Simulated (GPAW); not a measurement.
Runs of GPAW 26.7.0 on Sn3Te. Symmetry: Pm-3m, No. 221, cubic system. The conventional cell has a = 4.866 Å, b = 4.866 Å, c = 4.866 Å, α = 90.00°, β = 90.00°, γ = 90.00°. Te (site symmetry m-3m) has 12 Sn at 3.44 Å as nearest neighbours. Sn (site symmetry 4/mmm) is surrounded by 4 Te at 3.44 Å and 8 Sn at 3.44 Å. The cell comes from a database or a generator and needn't be the stable form of this composition.

```csv
task,level,potentials or basis,cell,optimizer,fmax,max steps,convergence,band path,gap on the mesh (eV),pressure (GPa),relaxed volume (Å³/atom)
single point,PBEsol,"PAW data sets generated in the run's folder for this functional, pw",as given,-,-,-,-,-,none,-2.6,-
relaxation of cell and atoms,PBEsol+D3(BJ)+ATM,"PAW data sets generated in the run's folder for this functional, pw",relaxed,BFGS,0.02 eV/Å,60,density=1e-05 forces=0.0001,-,none,-0.1,26.00
relaxation of cell and atoms,PBEsol+D3(BJ),"PAW data sets generated in the run's folder for this functional, pw",relaxed,BFGS,0.02 eV/Å,60,density=1e-05 forces=0.0001,-,none,-0.1,25.88
relaxation of cell and atoms,PBEsol+D4,"PAW data sets generated in the run's folder for this functional, pw",relaxed,BFGS,0.02 eV/Å,60,density=1e-05 forces=0.0001,-,none,0.0,26.38
band structure,PBEsol,"PAW data sets generated in the run's folder for this functional, pw",as given,-,-,-,-,"GXMGRX,MR",-,-2.6,-
relaxation of cell and atoms,PBEsol,"PAW data sets generated in the run's folder for this functional, pw",relaxed,BFGS,0.02 eV/Å,60,density=1e-05 forces=0.0001,-,none,0.0,(b)
relaxation of cell and atoms,PBEsol+D3,"PAW data sets generated in the run's folder for this functional, pw",relaxed,BFGS,0.02 eV/Å,60,density=1e-05 forces=0.0001,-,none,0.0,(a)
```

Alike in all rows: no spin polarisation; k mesh 6 × 6 × 6; cutoff (eV) 600; smearing fermi-dirac 0.05 eV.

Problem. Estimate the missing entries.

Solution. (a) 26.60; (b) 27.18.

Caveats: the real-space grid changes only in steps as the cell moves (some runs); pairwise dispersion overbinds metals, which lowers pressure and volume (some runs).

A k mesh can miss the band edges, and the runs leave out spin-orbit coupling on Sn, Te.

A gap of «none» marks a metal or a gap under the smearing width.

Not every run made on this cell is shown here.

Run times: 7 timed runs behind this (inputs of 4 atoms) needed 48 s to 3.9 min of wall time each (median 2.5 min), on one thread of AMD EPYC 7R43 (Zen 3) or Arm Neoverse V2. Among them: PBEsol single point, 48 s; PBEsol cell relaxation, 2.4 min; PBEsol+D3 cell relaxation, 2.5 min; PBEsol+D4 cell relaxation, 2.5 min; PBEsol+D3(BJ) cell relaxation, 2.6 min; PBEsol band structure, 3.9 min. The times give a sense of scale, and aren't a controlled comparison. The hosts were shared with other jobs.
